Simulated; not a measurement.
# Li5Ga4: a trial structure relaxed, part 2 of 2

Where does Li5Ga4 go from the start given, structure listed in a database for this formula (P-3m1, No. 164)?

DFT PBE, scalar-relativistic, plane waves, PAW.

**3. The relaxation**

Input file input.yaml:

```yaml
crystal:
  lattice:
    - [4.3140488858, 0.0, 0.0]
    - [-2.1570244429, 3.7360759283, 0.0]
    - [0.0, 0.0, 8.21942296]
  atoms:
    - { symbol: Li, position: [0.33333333, 0.66666667, 0.11853441] }
    - { symbol: Li, position: [0.66666667, 0.33333333, 0.88146559] }
    - { symbol: Li, position: [0.33333333, 0.66666667, 0.44686522] }
    - { symbol: Li, position: [0.66666667, 0.33333333, 0.55313478] }
    - { symbol: Li, position: [0.0, 0.0, 0.0] }
    - { symbol: Ga, position: [0.33333333, 0.66666667, 0.77808283] }
    - { symbol: Ga, position: [0.66666667, 0.33333333, 0.22191717] }
    - { symbol: Ga, position: [0.0, 0.0, 0.33339832] }
    - { symbol: Ga, position: [0.0, 0.0, 0.66660168] }
basis:
  ecutwfc: 420
kpoints:
  mp_grid: { grid: [12, 12, 6] }
hamiltonian:
  xc: pbe
scf:
  occupations: { method: gaussian, width: 0.1 }
output:
  forces: true
  stress: true
  eigenvalues: true
  write_density: true
  write_potential: true
  elf: true
  volumetric_format: npy
relax:
  adjacent_minimum: "off"
  f_tol: 0.01
  max_steps: 80
  cell: { stress_tol: 0.05 }
```

Started as:

```sh
$ dft run input.yaml --threads 1 --pin off --max-ram 2560MiB --backend cpu --events-out ev --progress --plain --runs-dir out
```

What it wrote:

```text
Warning: RAYON_NUM_THREADS=1 ignored (pool sized by the plan → 1); use --threads N
Engine: dft, aarch64-unknown-linux-gnu
Pseudopotentials: kind: paw
Pseudopotential: Li, paw, valence charge 3, recommended cutoff 420 eV (normal), Li.paw
Pseudopotential: Ga, paw, valence charge 13, recommended cutoff 420 eV (normal), Ga.paw
Functional definition: PBE
  parameter kappa = 0.804
  parameter beta = 0.06672455060314922
  exchange = pbe_x(kappa = kappa, mu = beta*pi^2/3)
  correlation = pbe_c(beta = beta)
Crystal: 9 atoms, lattice volume = 132.477 Å³
Basis set: ecut = 420 eV, 2613 PW (Γ), exchange–correlation on 60×60×120 points (8 copies of the dense FFT grid, shifted against one another)
Bands: 43, of which v1, the nominal top of the filled ones, is band 34 counted from 1 (33 counted from 0)
Symmetry: 12 space group operations
Space group: P-3m1 (ITA 164), of the structure as read, at distance tolerance 5.1e-5 Å
k-points: 100 of 864
Non-local potential: Li, projectors of the file, l = 0: 3, l = 1: 2, l = 2: 1
Non-local potential: Ga, projectors of the file, l = 0: 2, l = 1: 2, l = 2: 3, l = 3: 1
PAW form: soft (Blöchl's): semilocal exchange-correlation on the pseudo side does not see the compensation charge
PAW one-centre angular grid: Li, 110 points (default); XC on 64 Gauss nodes
PAW one-centre angular grid: Ga, 590 points (default); XC on 64 Gauss nodes
Initial density: superposition of atomic densities (neutral atoms: chi_scale 0, normalization atom), corrected by the library's trained network
Initial wavefunctions: pseudopotential atomic-orbital guess
Functional: x = pbe(κ = 0.804, μ = 0.2195149727645171), c = pbe(β = 0.06672455060314922)
SCF iter   1: F=—  HF=-16158.533888 eV  |F-HF|=—  |Δ(HF+E_count)|=         —  Δρ=2.42e-3  dr2=1.18e-2  ethr=1.77e-3  ⟨swp⟩=7.1  Hψ=17397  notcnv=0  defer=2
preconditioner: auto → Kerker (q_TF=auto, 2.435 Å⁻¹)  [metal: Δε(μ)=0.006 eV  Ē_g=15.012 eV  σ=0.100 eV  W_gap=0.03  n_scr=36 (ndim 8)  ℏωp=24.4 eV  f_vac=0.000  D(μ)=1.08/eV (n_scr^D=2)]
SCF iter   2: F=—  HF=-16158.530319 eV  |F-HF|=—  |Δ(HF+E_count)|=   3.57e-3  Δρ=1.88e-3  dr2=6.63e-3  ethr=1.76e-5  ⟨swp⟩=2.0  Hψ=6121  notcnv=0  defer=2
SCF iter   3: F=—  HF=-16158.529175 eV  |F-HF|=—  |Δ(HF+E_count)|=   1.14e-3  Δρ=8.94e-4  dr2=2.12e-3  ethr=9.90e-6  ⟨swp⟩=2.6  Hψ=7126  notcnv=0  defer=2
SCF iter   4: F=—  HF=-16158.528528 eV  |F-HF|=—  |Δ(HF+E_count)|=   6.46e-4  Δρ=3.81e-4  dr2=1.35e-4  ethr=3.16e-6  ⟨swp⟩=2.9  Hψ=6745  notcnv=0  defer=2
SCF iter   5: F=—  HF=-16158.528507 eV  |F-HF|=—  |Δ(HF+E_count)|=   2.12e-5  Δρ=1.07e-4  dr2=2.16e-5  ethr=2.01e-7  ⟨swp⟩=2.0  Hψ=6003  notcnv=0  defer=2
SCF iter   6: F=—  HF=-16158.528535 eV  |F-HF|=—  |Δ(HF+E_count)|=   2.77e-5  Δρ=8.74e-5  dr2=8.26e-6  ethr=3.23e-8  ⟨swp⟩=2.0  Hψ=6805  notcnv=0  defer=2
SCF iter   7: F=—  HF=-16158.528526 eV  |F-HF|=—  |Δ(HF+E_count)|=   9.02e-6  Δρ=1.53e-5  dr2=5.61e-7  ethr=1.23e-8  ⟨swp⟩=2.0  Hψ=6798  notcnv=0  defer=2
SCF iter   8: F=-16158.528526 eV  HF=-16158.528526 eV  |F-HF|=8.73e-8  |Δ(HF+E_count)|=   4.53e-9  Δρ=5.97e-6  dr2=6.69e-8  ethr=1.49e-10  ⟨swp⟩=10.5  Hψ=30492  notcnv=0
SCF 1 converged in 8 iterations: F = -16158.528526 eV  dr2 = 6.69e-8
relax step   1: F+E_penalty+E_count = -16158.52852581 eV  Δ(F+E_penalty+E_count) = +0.000e0 eV  max|allowed force component| = 5.267e-2 eV/Å  Δτ_max = 0.0000 Å  P = +1.533 GPa  Ω = 132.477 Å³  (8 SCF iters, dr2 threshold 1.00e-7 eV, accepted)
Crystal: 9 atoms, lattice volume = 136.441 Å³
Basis set: ecut = 420 eV, 2685 PW (Γ), exchange–correlation on 60×60×120 points (8 copies of the dense FFT grid, shifted against one another)
Initial density: handed on by an earlier stage of this run
Initial wavefunctions: those handed on with the density
iter 1 solved again at ethr=7.28e-6 eV; its pass at ethr=3.10e-3 eV (dr2=4.88e-3 eV) is discarded
SCF iter   1: F=—  HF=-16158.552753 eV  |F-HF|=—  |Δ(HF+E_count)|=         —  Δρ=1.72e-3  dr2=4.98e-3  ethr=7.28e-6  ⟨swp⟩=1.7  Hψ=21183  notcnv=0
preconditioner: auto → Kerker (q_TF=auto, 2.423 Å⁻¹)  [metal: Δε(μ)=0.028 eV  Ē_g=14.951 eV  σ=0.100 eV  W_gap=0.15  n_scr=36 (ndim 8)  ℏωp=24.0 eV  f_vac=0.000  D(μ)=1.11/eV (n_scr^D=2)]
SCF iter   2: F=—  HF=-16158.551801 eV  |F-HF|=—  |Δ(HF+E_count)|=   9.52e-4  Δρ=9.58e-4  dr2=1.80e-3  ethr=7.28e-6  ⟨swp⟩=2.0  Hψ=7127  notcnv=0
SCF iter   3: F=—  HF=-16158.551451 eV  |F-HF|=—  |Δ(HF+E_count)|=   3.49e-4  Δρ=4.16e-4  dr2=4.32e-4  ethr=2.68e-6  ⟨swp⟩=2.0  Hψ=6768  notcnv=0
SCF iter   4: F=—  HF=-16158.551317 eV  |F-HF|=—  |Δ(HF+E_count)|=   1.34e-4  Δρ=1.34e-4  dr2=2.04e-5  ethr=6.45e-7  ⟨swp⟩=2.0  Hψ=7141  notcnv=0
SCF iter   5: F=—  HF=-16158.551314 eV  |F-HF|=—  |Δ(HF+E_count)|=   2.70e-6  Δρ=3.14e-5  dr2=2.52e-6  ethr=3.04e-8  ⟨swp⟩=2.0  Hψ=7072  notcnv=0
SCF iter   6: F=-16158.551313 eV  HF=-16158.551314 eV  |F-HF|=1.21e-7  |Δ(HF+E_count)|=   6.36e-7  Δρ=1.16e-5  dr2=2.22e-7  ethr=1.34e-9  ⟨swp⟩=10.8  Hψ=31382  notcnv=0
SCF 2 converged in 6 iterations: F = -16158.551313 eV  dr2 = 2.22e-7
relax step   2: F+E_penalty+E_count = -16158.55131349 eV  Δ(F+E_penalty+E_count) = -2.279e-2 eV  max|allowed force component| = 6.849e-2 eV/Å  Δτ_max = 0.0149 Å  P = +0.176 GPa  Ω = 136.441 Å³  energy of the carried Pulay correction = -6.370e-4 eV  (6 SCF iters, dr2 threshold 9.00e-7 eV, accepted)
Crystal: 9 atoms, lattice volume = 137.045 Å³
Basis set: ecut = 420 eV, 2709 PW (Γ), exchange–correlation on 60×60×120 points (8 copies of the dense FFT grid, shifted against one another)
iter 1 solved again at ethr=1.04e-6 eV; its pass at ethr=3.10e-3 eV (dr2=6.99e-4 eV) is discarded
SCF iter   1: F=—  HF=-16158.553623 eV  |F-HF|=—  |Δ(HF+E_count)|=         —  Δρ=1.18e-3  dr2=7.18e-4  ethr=1.04e-6  ⟨swp⟩=2.0  Hψ=19908  notcnv=0
preconditioner: auto → Kerker (q_TF=auto, 2.422 Å⁻¹)  [metal: Δε(μ)=0.011 eV  Ē_g=14.891 eV  σ=0.100 eV  W_gap=0.06  n_scr=36 (ndim 8)  ℏωp=23.9 eV  f_vac=0.000  D(μ)=1.16/eV (n_scr^D=2)]
SCF iter   2: F=—  HF=-16158.553589 eV  |F-HF|=—  |Δ(HF+E_count)|=   3.31e-5  Δρ=6.32e-4  dr2=3.18e-4  ethr=1.04e-6  ⟨swp⟩=1.0  Hψ=4300  notcnv=0
SCF iter   3: F=—  HF=-16158.553582 eV  |F-HF|=—  |Δ(HF+E_count)|=   7.03e-6  Δρ=1.17e-4  dr2=3.08e-5  ethr=4.75e-7  ⟨swp⟩=3.0  Hψ=7217  notcnv=0
SCF iter   4: F=—  HF=-16158.553568 eV  |F-HF|=—  |Δ(HF+E_count)|=   1.49e-5  Δρ=8.92e-5  dr2=1.23e-5  ethr=4.60e-8  ⟨swp⟩=2.0  Hψ=6338  notcnv=0
SCF iter   5: F=—  HF=-16158.553565 eV  |F-HF|=—  |Δ(HF+E_count)|=   2.95e-6  Δρ=2.02e-5  dr2=1.21e-6  ethr=1.83e-8  ⟨swp⟩=3.0  Hψ=7183  notcnv=0
SCF iter   6: F=-16158.553564 eV  HF=-16158.553564 eV  |F-HF|=2.17e-8  |Δ(HF+E_count)|=   1.64e-7  Δρ=4.36e-6  dr2=4.96e-8  ethr=6.48e-10  ⟨swp⟩=9.6  Hψ=28154  notcnv=0
SCF 3 converged in 6 iterations: F = -16158.553564 eV  dr2 = 4.96e-8
relax step   3: F+E_penalty+E_count = -16158.55356439 eV  Δ(F+E_penalty+E_count) = -2.251e-3 eV  max|allowed force component| = 1.321e-2 eV/Å  Δτ_max = 0.0125 Å  P = -0.031 GPa  Ω = 137.045 Å³  energy of the carried Pulay correction = -7.324e-4 eV  (6 SCF iters, dr2 threshold 4.34e-7 eV, accepted)
Crystal: 9 atoms, lattice volume = 136.966 Å³
iter 1 solved again at ethr=1.83e-7 eV; its pass at ethr=3.10e-3 eV (dr2=1.23e-4 eV) is discarded
SCF iter   1: F=—  HF=-16158.553702 eV  |F-HF|=—  |Δ(HF+E_count)|=         —  Δρ=2.79e-4  dr2=1.24e-4  ethr=1.83e-7  ⟨swp⟩=2.0  Hψ=18863  notcnv=0
preconditioner: auto → Kerker (q_TF=auto, 2.422 Å⁻¹)  [metal: Δε(μ)=0.015 eV  Ē_g=14.890 eV  σ=0.100 eV  W_gap=0.08  n_scr=36 (ndim 8)  ℏωp=24.0 eV  f_vac=0.000  D(μ)=1.16/eV (n_scr^D=2)]
SCF iter   2: F=—  HF=-16158.553702 eV  |F-HF|=—  |Δ(HF+E_count)|=   4.47e-7  Δρ=1.50e-4  dr2=6.38e-5  ethr=1.83e-7  ⟨swp⟩=1.0  Hψ=4300  notcnv=0
SCF iter   3: F=—  HF=-16158.553723 eV  |F-HF|=—  |Δ(HF+E_count)|=   2.10e-5  Δρ=3.59e-5  dr2=3.65e-6  ethr=9.53e-8  ⟨swp⟩=1.8  Hψ=4460  notcnv=0
SCF iter   4: F=—  HF=-16158.553715 eV  |F-HF|=—  |Δ(HF+E_count)|=   7.47e-6  Δρ=2.61e-5  dr2=1.16e-6  ethr=5.45e-9  ⟨swp⟩=2.0  Hψ=6881  notcnv=0
SCF iter   5: F=—  HF=-16158.553715 eV  |F-HF|=—  |Δ(HF+E_count)|=   5.08e-7  Δρ=6.61e-6  dr2=7.31e-8  ethr=1.74e-9  ⟨swp⟩=2.0  Hψ=6980  notcnv=0
SCF iter   6: F=-16158.553715 eV  HF=-16158.553715 eV  |F-HF|=5.88e-9  |Δ(HF+E_count)|=   1.07e-8  Δρ=2.13e-6  dr2=6.50e-9  ethr=5.37e-11  ⟨swp⟩=7.5  Hψ=24619  notcnv=0
SCF 4 converged in 6 iterations: F = -16158.553715 eV  dr2 = 6.50e-9
relax step   4: F+E_penalty+E_count = -16158.55371496 eV  Δ(F+E_penalty+E_count) = -1.506e-4 eV  max|allowed force component| = 3.558e-3 eV/Å  Δτ_max = 0.0040 Å  P = -0.004 GPa  Ω = 136.966 Å³  energy of the carried Pulay correction = -7.200e-4 eV  (6 SCF iters, dr2 threshold 3.60e-8 eV, accepted)
Initial wavefunctions: pseudopotential atomic-orbital guess (no wavefunctions were taken with the density)
iter 1 solved again at ethr=5.45e-7 eV; its pass at ethr=3.10e-3 eV (dr2=3.65e-4 eV) is discarded
SCF iter   1: F=—  HF=-16158.551725 eV  |F-HF|=—  |Δ(HF+E_count)|=         —  Δρ=5.25e-4  dr2=8.30e-6  ethr=5.45e-7  ⟨swp⟩=2.1  Hψ=25412  notcnv=0
preconditioner: auto → Kerker (q_TF=auto, 2.422 Å⁻¹)  [metal: Δε(μ)=0.016 eV  Ē_g=14.891 eV  σ=0.100 eV  W_gap=0.09  n_scr=36 (ndim 8)  ℏωp=24.0 eV  f_vac=0.000  D(μ)=1.16/eV (n_scr^D=2)]
SCF iter   2: F=—  HF=-16158.553725 eV  |F-HF|=—  |Δ(HF+E_count)|=   2.00e-3  Δρ=2.67e-4  dr2=2.60e-6  ethr=1.24e-8  ⟨swp⟩=2.7  Hψ=7630  notcnv=0
SCF iter   3: F=—  HF=-16158.554377 eV  |F-HF|=—  |Δ(HF+E_count)|=   6.52e-4  Δρ=3.55e-5  dr2=7.15e-8  ethr=3.88e-9  ⟨swp⟩=2.0  Hψ=7116  notcnv=0
SCF iter   4: F=—  HF=-16158.554388 eV  |F-HF|=—  |Δ(HF+E_count)|=   1.11e-5  Δρ=3.86e-6  dr2=7.31e-9  ethr=1.07e-10  ⟨swp⟩=2.0  Hψ=7171  notcnv=0
SCF iter   5: F=—  HF=-16158.554388 eV  |F-HF|=—  |Δ(HF+E_count)|=   7.85e-8  Δρ=8.55e-7  dr2=1.09e-9  ethr=1.09e-11  ⟨swp⟩=2.2  Hψ=6634  notcnv=0
SCF iter   6: F=—  HF=-16158.554388 eV  |F-HF|=—  |Δ(HF+E_count)|=  2.11e-10  Δρ=4.40e-7  dr2=2.07e-10  ethr=1.63e-12  ⟨swp⟩=2.0  Hψ=6735  notcnv=0
SCF iter   7: F=-16158.554388 eV  HF=-16158.554388 eV  |F-HF|=4.37e-11  |Δ(HF+E_count)|=  9.44e-10  Δρ=1.29e-7  dr2=3.65e-11  ethr=1.00e-12  ⟨swp⟩=5.7  Hψ=18206  notcnv=0
SCF 5 converged in 7 iterations: F = -16158.554388 eV  dr2 = 3.65e-11
relax step   5: F+E_penalty+E_count = -16158.55438804 eV  Δ(F+E_penalty+E_count) = -6.731e-4 eV  max|allowed force component| = 3.582e-3 eV/Å  Δτ_max = 0.0000 Å  P = -0.007 GPa  Ω = 136.966 Å³  stress off target by 9.87e-3 GPa  SCF on the basis re-selected at this cell (its energy is not comparable with the rows above)  (7 SCF iters)
basis re-selected at this cell: Δ(F+E_penalty+E_count) = -6.731e-4 eV, ΔP = -0.003 GPa vs the last step (what re-selecting the basis moved, of the pressure what is left beyond the Pulay correction that the steps carried, after the strain that the cell walked since its last selection, with what the two solves' SCF thresholds leave and, on support functions, any second-order correction that the steps lacked; it is no measure of the basis error at this ecutwfc). This SCF's stress stands 9.87e-3 GPa from its target on what of the cell is left free (relax.cell.stress_tol is 5.00e-2 GPa) and its largest allowed force component is 3.58e-3 eV/Å (relax.f_tol is 1.00e-2 eV/Å): within both
SCF converged after 7 iterations
Free energy (F): -16158.554388 eV
Harris-Foulkes:  -16158.554388 eV  (|F-HF|=4.37e-11)
Internal energy: -16158.548584 eV  (E = F + TS)
E sigma→0 (E₀):  -16158.551486 eV
Entropy (-TS):   -0.005804 eV (-0.645 meV/atom)
Fermi energy:    6.799927 eV
--- Per-component energies (eV) ---
  E_band       = -664.818994
  E_kinetic    = 573.720415
  E_local      = -8969.459167  (includes V_loc(G=0)·N_el)
  E_nonlocal   = 1524.172030
  E_hartree    = 4102.267951
  E_xc         = -332.157928
  E_vxc        = -303.800030  (∫ρ·V_xc dr)
  E_paw        = -8051.861893  (= ΣΔE_a)
  E_vpaw       = -1693.987791  (= ΣTr[D̂ρ^β])
  E_aug_tail   = -0.000462  (compensation charges beyond the density's cutoff)
  E_ewald      = -5005.229530
  E_smearing   = -0.005804  (= −TS)
  E_closure    = 0.000000  (closes the sum)
  Σ components = -16158.554388   (vs F -16158.554388, Δ=0.00e0)
--- Forces (eV/Å), atoms counted from 1 ---
  atom   1  Li     0.00000000    -0.00000000     0.00175559
  atom   2  Li    -0.00000000     0.00000000    -0.00175559
  atom   3  Li     0.00000000     0.00000000    -0.00017396
  atom   4  Li     0.00000000    -0.00000000     0.00017396
  atom   5  Li     0.00000000     0.00000000     0.00000000
  atom   6  Ga    -0.00000000     0.00000000     0.00358151
  atom   7  Ga     0.00000000    -0.00000000    -0.00358151
  atom   8  Ga    -0.00000000     0.00000000    -0.00159084
  atom   9  Ga    -0.00000000    -0.00000000     0.00159084
  max |Σ_I F_I| component: 1.16e-17 eV/Å
--- Stress (GPa, compression-positive) ---
       -0.004884       0.000000      -0.000000
       -0.000000      -0.004884      -0.000000
       -0.000000      -0.000000      -0.009867
  P = ⅓ Tr σ = -0.0065 GPa (-0.065 kbar)
--- Band table (eV; the first three rows and the last of 100) ---
  k-point 0: bands = ["-39.8452", "-39.7537", "-39.7144", "-39.5112", "-39.5070", "-8.1148", "-8.1078", "-8.1078", "-8.0859", "-8.0859", "-8.0442", "-8.0442", "-8.0195", "-8.0195", "-7.9324", "-7.8488", "-7.8454", "-7.8083", "-7.8083", "-7.7829", "-7.7829", "-7.7746", "-7.7746", "-7.7709", "-7.7709", "-2.5951", "-1.6517", "1.6221", "5.7819", "6.6380", "6.7677", "6.7677", "7.3942", "7.3942", "7.7978", "8.0563", "8.9082", "8.9082", "9.2933", "9.2933", "10.7689", "10.7689", "10.9847"]
  k-point 1: bands = ["-39.8452", "-39.7537", "-39.7144", "-39.5112", "-39.5070", "-8.1149", "-8.1079", "-8.1079", "-8.0857", "-8.0857", "-8.0441", "-8.0441", "-8.0198", "-8.0198", "-7.9323", "-7.8486", "-7.8455", "-7.8082", "-7.8082", "-7.7831", "-7.7831", "-7.7745", "-7.7745", "-7.7708", "-7.7708", "-2.5703", "-1.7095", "1.7912", "4.9996", "6.7930", "6.7930", "7.4171", "7.4171", "7.4281", "7.7548", "8.1954", "8.7615", "8.7615", "9.1541", "9.1541", "11.0064", "11.0064", "11.2742"]
  k-point 2: bands = ["-39.8452", "-39.7537", "-39.7144", "-39.5112", "-39.5070", "-8.1152", "-8.1079", "-8.1079", "-8.0852", "-8.0852", "-8.0440", "-8.0440", "-8.0204", "-8.0204", "-7.9320", "-7.8481", "-7.8460", "-7.8080", "-7.8080", "-7.7836", "-7.7836", "-7.7743", "-7.7743", "-7.7706", "-7.7706", "-2.5111", "-1.8301", "2.2412", "4.0322", "6.8493", "6.8493", "7.4663", "7.4663", "7.6788", "7.9973", "8.5284", "8.5284", "8.9126", "8.9126", "8.9340", "11.5119", "11.5119", "11.5269"]
  k-point 99: bands = ["-39.8434", "-39.7339", "-39.7339", "-39.5098", "-39.5098", "-8.1352", "-8.1226", "-8.1226", "-8.0714", "-8.0714", "-8.0001", "-8.0001", "-7.9965", "-7.9683", "-7.9683", "-7.8636", "-7.8553", "-7.8343", "-7.8343", "-7.8136", "-7.7886", "-7.7886", "-7.7732", "-7.7332", "-7.7332", "-0.4133", "0.4312", "0.4312", "1.0544", "3.4097", "3.4097", "4.9410", "5.6959", "5.6959", "7.2659", "8.5267", "8.5267", "11.3849", "12.0564", "12.0564", "12.2377", "12.8214", "12.8214"]
--- Relaxed structure (4 steps of the walk, 4 accepted, 1 SCFs on fresh bases) ---
  F+E_penalty+E_count = -16158.55438804 eV   max|allowed force component| = 3.582e-3 eV/Å   (the final SCF, on the basis selected at the relaxed cell)
  cell:  # Å, volume = 136.9664 Å³
    - [4.378872256965335, 0.0, 0.0]
    - [-2.1894361284826673, 3.7922146144588793, -7.6455299689818355e-34]
    - [0.0, -1.6820280362251052e-33, 8.248193535865578]
  atoms:
    - { symbol: Li, position: [0.3333333333333333, 0.6666666666666666, 0.11900648035113655] }
    - { symbol: Li, position: [0.6666666666666666, 0.3333333333333333, 0.8809935196488634] }
    - { symbol: Li, position: [0.3333333333333333, 0.6666666666666666, 0.44743871458309775] }
    - { symbol: Li, position: [0.6666666666666666, 0.3333333333333333, 0.5525612854169023] }
    - { symbol: Li, position: [4.030076797618104e-35, 8.018817288805189e-35, -2.931274096495576e-20] }
    - { symbol: Ga, position: [0.3333333333333333, 0.6666666666666666, 0.7798063153320354] }
    - { symbol: Ga, position: [0.6666666666666666, 0.3333333333333333, 0.2201936846679646] }
    - { symbol: Ga, position: [-2.260798415528664e-34, -5.641810735337936e-34, 0.332833795876432] }
    - { symbol: Ga, position: [4.4586974379046536e-35, 4.496265408365766e-34, 0.667166204123568] }
```

Run time: 3.9 min. Hardware: 1 thread of Arm Neoverse V1, shared host; peak memory 0.67 GiB.

The steps of the relaxation:

| step | energy from step 1 (eV/cell) | largest force component (eV/Å) | pressure (GPa) | volume (Å³) |
| --- | --- | --- | --- | --- |
| 1 | 0.0000 | 0.0527 | 1.53 | 132.48 |
| 2 | -0.0228 | 0.0685 | 0.18 | 136.44 |
| 3 | -0.0250 | 0.0132 | -0.03 | 137.04 |
| 4 | -0.0252 | 0.0036 | 0.00 | 136.97 |
| 5 | -0.0259 | 0.0036 | -0.01 | 136.97 |

Step 1 is the start. Step 5 repeats the geometry before it on a plane-wave basis chosen anew for that cell, so its energy need not be comparable with the rows above.

|  | before | after | change |
| --- | --- | --- | --- |
| a (Å) | 4.314 | 4.379 | +1.5 % |
| b (Å) | 4.314 | 4.379 | +1.5 % |
| c (Å) | 8.219 | 8.248 | +0.4 % |
| volume (Å³/atom) | 14.72 | 15.22 | +3.4 % |
| shortest distance (Å) | 2.632 | 2.662 | +1.2 % |
| space group (0.01 Å) | P-3m1 | P-3m1 | same |

The run keeps the 12 symmetry operations of the start, so it could not have lowered the symmetry.

Density in a lattice plane of the grid's cell (edges 4.38 and 8.25 Å, at 0.000 of the third edge), which holds Li and Ga.

Values in e/Å³, 12 rows by 6 columns:
```
 0.24  0.07  0.08  0.10  0.08  0.07
 0.16  0.12  0.13  0.16  0.13  0.12
 1.47  0.37  0.17  0.17  0.18  0.37
52.16  1.12  0.18  0.14  0.18  1.12
 1.40  0.35  0.11  0.08  0.11  0.35
 0.28  0.17  0.08  0.06  0.08  0.17
 1.40  0.35  0.11  0.08  0.11  0.35
52.16  1.12  0.18  0.14  0.18  1.12
 1.47  0.37  0.18  0.17  0.17  0.37
 0.16  0.12  0.13  0.16  0.13  0.12
 0.24  0.07  0.08  0.10  0.08  0.07
 9.45  0.17  0.07  0.08  0.07  0.17
```
Columns run along the first of these edges and rows up along the second, over one cell in 6 and 12 even steps from the bottom left corner. Atoms in the plane (fractional): Li at (0.00, 1.00), Ga at (1.00, 0.33), Ga at (0.00, 0.67).

ELF in the same plane.

Ten even steps from '0' (0.02) to '9' (0.99):
```
730134443103
001344444310
333444444433
334444444443
122444444422
002354445320
102344344320
112443234421
233432123433
554421112445
233432123433
112443234421
102344344320
002354445320
122444444422
334444444443
333444444433
001344444310
730134443103
990133333109
```
Columns run along the first of these edges and rows up along the second, over one cell in 12 and 20 even steps from the bottom left corner. Atoms in the plane (fractional): Li at (0.00, 1.00), Ga at (1.00, 0.33), Ga at (0.00, 0.67).

Both are smooth fields of the valence electrons: close to the nuclei they are not physical.

Maxima of ELF outside the ion cores: 0.68 on the Li–Ga line, 1.4 Å from Li; 0.56 between the atoms, 1.4 Å from Ga; 0.55 on the Ga–Ga line, 1.4 Å from Ga.

**4. Results**

What follows sums up all 2 parts. Changes of volume or cell count from the first structure of part 1.

Formation energies count from the elements, computed with the same settings in runs not shown here.

| quantity | value |
| --- | --- |
| cell | a = 4.379 Å, b = 4.379 Å, c = 8.248 Å, α = 90.00°, β = 90.00°, γ = 120.00° |
| space group | P-3m1 (No. 164) |
| volume | 15.22 Å³/atom |
| gap on the mesh | none (metal) |
| formation energy from the elements | -0.338 eV/atom |

In words: The space group stayed P-3m1, and from the first guess the volume went from 14.72 to 15.22 Å³/atom. With -0.34 eV/atom it lies under the elements, which doesn't yet make it stable against other compounds of them.
